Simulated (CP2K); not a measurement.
**BrF (SMILES FBr): PM3**

What is the vertical ionisation energy of BrF at PM3? 

The calculation is run with CP2K 2026.2.

7 further runs of the same task are left out: 6 that didn't finish, 1 set aside as unsound or not needed.

**Experimental background.**

From NIST CCCBDB, for the gas: dipole moment 1.42 D.

How close the calculation comes is told below.

## (1) Starting point

The species is BrF (2 atoms), meant as a singlet with charge 0. As SMILES, `FBr`. The shape is that of a PBE0-D4/def2-TZVP optimisation.

Bond lengths: F1–Br2 1.754 Å.

## (2) The energy at PM3

Contents of run.inp:

```
&FORCE_EVAL
    METHOD QUICKSTEP
    &DFT
        # Quickstep
        &QS
            METHOD PM3
            EPS_DEFAULT 1.0E-10
            &SE
                &COULOMB
                    CUTOFF [angstrom] 50
                    RC_RANGE [angstrom] 0
                &END
                &EXCHANGE
                    CUTOFF [angstrom] 50
                    RC_RANGE [angstrom] 0
                &END
            &END
        &END
        &POISSON
            PERIODIC NONE
            POISSON_SOLVER ANALYTIC
        &END
        &SCF
            SCF_GUESS ATOMIC
            EPS_SCF 1.0E-06
            MAX_SCF 80
            ADDED_MOS 2
            &DIAGONALIZATION
                ALGORITHM STANDARD
            &END
            &MIXING
                METHOD DIRECT_P_MIXING
                ALPHA 0.4
            &END
        &END
        # extra output
        &PRINT
            &MOMENTS
                PERIODIC F
                REFERENCE COM
                MAX_MOMENT 1
            &END
            &MO ON
                ENERGIES T
                OCCUPATION_NUMBERS T
                NDIGITS 6
                &EACH
                    QS_SCF 0
                &END
                ADD_LAST NUMERIC
            &END
            &HIRSHFELD OFF
            &END
        &END
    &END
    &SUBSYS
        &CELL
            ABC 10 10 11.8
            PERIODIC NONE
        &END
        &COORD
            F      0.000000     0.000000     0.023210
            Br     0.000000     0.000000     1.776730
        &END
        &TOPOLOGY
            &CENTER_COORDINATES
            &END
        &END
    &END
&END
&GLOBAL
    PROJECT run
    RUN_TYPE ENERGY
    PRINT_LEVEL MEDIUM
&END
```

On the command line:

```sh
$ OMP_NUM_THREADS=1 cp2k.psmp run.inp > run.out
```

The log of the run:

```text
CP2K| version string:                                       CP2K version 2026.2
[...]
 GLOBAL| Method name                                                        CP2K
[...]
 GLOBAL| Run type                                                         ENERGY
[...]
 *** WARNING in qs_environment.F:2210 :: More added MOs requested than     ***
 *** available. The full set of unoccupied MOs will be used. Use           ***
 *** 'ADDED_MOS -1' to always use all available MOs and to get rid of this ***
[...]
                             - Atoms:                                          2
[...]
                             - Spherical basis functions:                      8
[...]
 Number of electrons:                                                         14
[...]
     1 P_Mix/Diag. 0.40E+00    0.0     1.11289472       -28.3921813735 -2.84E+01
[...]
    13 DIIS/Diag.  0.17E-09    0.0     0.00000001       -29.1403268881 -6.86E-13
  *** SCF run converged in    13 steps ***
  Core-core repulsion energy [eV]:                            342.46618527764082
  Core Hamiltonian energy [eV]:                             -1369.69034105358060
  Two-electron integral energy [eV]:                          468.55107023731642
  Electronic energy [eV]:                                   -1135.41480593492224
  Total energy [eV]:                                         -792.94862065728148
  Atomic reference energy [eV]:                               792.03576991967100
  Heat of formation [kcal/mol]:                               -21.05083976590297
[...]
 SE_DIPOLE| Moment [Debye]         -0.00000000       0.00000000      -2.23315070
 SE_DIPOLE| Derivative [a.u.]       0.00000000       0.00000000       0.00000000
 ENERGY| Total FORCE_EVAL ( QS ) energy [hartree]            -29.140326888087642
[...]
```

Run time: 0.2 s. Hardware: 1 thread of Arm Neoverse V2, shared host.

## (3) The doublet cation, same level

Contents of run.inp:

```
&GLOBAL
 PROJECT_NAME run
 RUN_TYPE ENERGY
 PRINT_LEVEL MEDIUM
&END GLOBAL

&FORCE_EVAL
 METHOD QS
 &DFT
  CHARGE 1
  MULTIPLICITY 2
  UKS T
  &QS
   METHOD PM3
   EPS_DEFAULT 1.0E-10
   &SE
    &COULOMB
     CUTOFF [angstrom] 50
     RC_RANGE [angstrom] 0
    &END COULOMB
    &EXCHANGE
     CUTOFF [angstrom] 50
     RC_RANGE [angstrom] 0
    &END EXCHANGE
   &END SE
  &END QS
  &POISSON
   PERIODIC NONE
   POISSON_SOLVER ANALYTIC
  &END POISSON
  &SCF
   SCF_GUESS ATOMIC
   EPS_SCF 1.0E-06
   MAX_SCF 80
   ADDED_MOS 2
   &DIAGONALIZATION
    ALGORITHM STANDARD
   &END DIAGONALIZATION
   &MIXING
    METHOD DIRECT_P_MIXING
    ALPHA 0.4
   &END MIXING
  &END SCF
  &PRINT
   &MOMENTS
    PERIODIC F
    REFERENCE COM
    MAX_MOMENT 1
   &END MOMENTS
   &MO ON
    ENERGIES T
    OCCUPATION_NUMBERS T
    NDIGITS 6
    &EACH
     QS_SCF 0
    &END EACH
    ADD_LAST NUMERIC
   &END MO
   &HIRSHFELD OFF
   &END HIRSHFELD
  &END PRINT
 &END DFT
 &SUBSYS
  &CELL
   ABC 10 10 11.8
   PERIODIC NONE
  &END CELL
  &COORD
   F      0.000000     0.000000     0.023210
   Br     0.000000     0.000000     1.776730
  &END COORD
  &TOPOLOGY
   &CENTER_COORDINATES
   &END CENTER_COORDINATES
  &END TOPOLOGY
 &END SUBSYS
&END FORCE_EVAL
```

On the command line:

```sh
$ OMP_NUM_THREADS=1 cp2k.psmp -i run.inp -o run.out
```

The log of the run:

```text
CP2K| version string:                                       CP2K version 2026.2
[...]
 GLOBAL| Method name                                                        CP2K
[...]
 GLOBAL| Run type                                                         ENERGY
[...]
 *** WARNING in qs_environment.F:2210 :: More added MOs requested than     ***
 *** available. The full set of unoccupied MOs will be used. Use           ***
 *** 'ADDED_MOS -1' to always use all available MOs and to get rid of this ***
[...]
                             - Atoms:                                          2
[...]
                             - Spherical basis functions:                      8
[...]
 Number of electrons:                                                          7
[...]
     1 P_Mix/Diag. 0.40E+00    0.0     0.75178575       -27.6508839773 -2.77E+01
[...]
    16 DIIS/Diag.  0.60E-06    0.0     0.00000060       -28.7146443180 -4.42E-12
  *** SCF run converged in    16 steps ***
  Core-core repulsion energy [eV]:                            342.46618527764082
  Core Hamiltonian energy [eV]:                             -1293.61653224606334
  Two-electron integral energy [eV]:                          339.57027625188601
  Electronic energy [eV]:                                   -1123.83139412012019
  Total energy [eV]:                                         -781.36520884247943
  Atomic reference energy [eV]:                               792.03576991967100
  Heat of formation [kcal/mol]:                               246.06900360977875
[...]
 SE_DIPOLE| Moment [Debye]         -0.00000000       0.00000000      -3.09990430
 SE_DIPOLE| Derivative [a.u.]       0.00000000       0.00000000       0.00000000
 ENERGY| Total FORCE_EVAL ( QS ) energy [hartree]            -28.714644318033010
[...]
```

Run time: 0.22 s. Hardware: 1 thread of Arm Neoverse V2, shared host.

## (4) Results

Level: PM3.

| quantity | value |
| --- | --- |
| singlet BrF: total energy | -29.14033 Eh |
| singlet BrF: dipole moment | 2.23 D |
| singlet BrF: HOMO energy | -11.61 eV |
| singlet BrF: LUMO energy | -0.86 eV |
| singlet BrF: HOMO–LUMO gap | 10.75 eV |
| singlet BrF: heat of formation | -21.1 kcal/mol |
| doublet cation: total energy | -28.71464 Eh |
| doublet cation: HOMO energy (highest over α and β) | -19.01 eV |
| doublet cation: LUMO energy (lowest over α and β) | -11.56 eV |
| doublet cation: heat of formation | 246.1 kcal/mol |
| vertical ionisation energy (to the doublet cation) | 11.583 eV |

In words: Removing an electron at fixed nuclei costs 11.58 eV (1118 kJ/mol). The measured dipole moment is 1.42 D (NIST CCCBDB); the computed value is 0.81 D (57 %) too high.
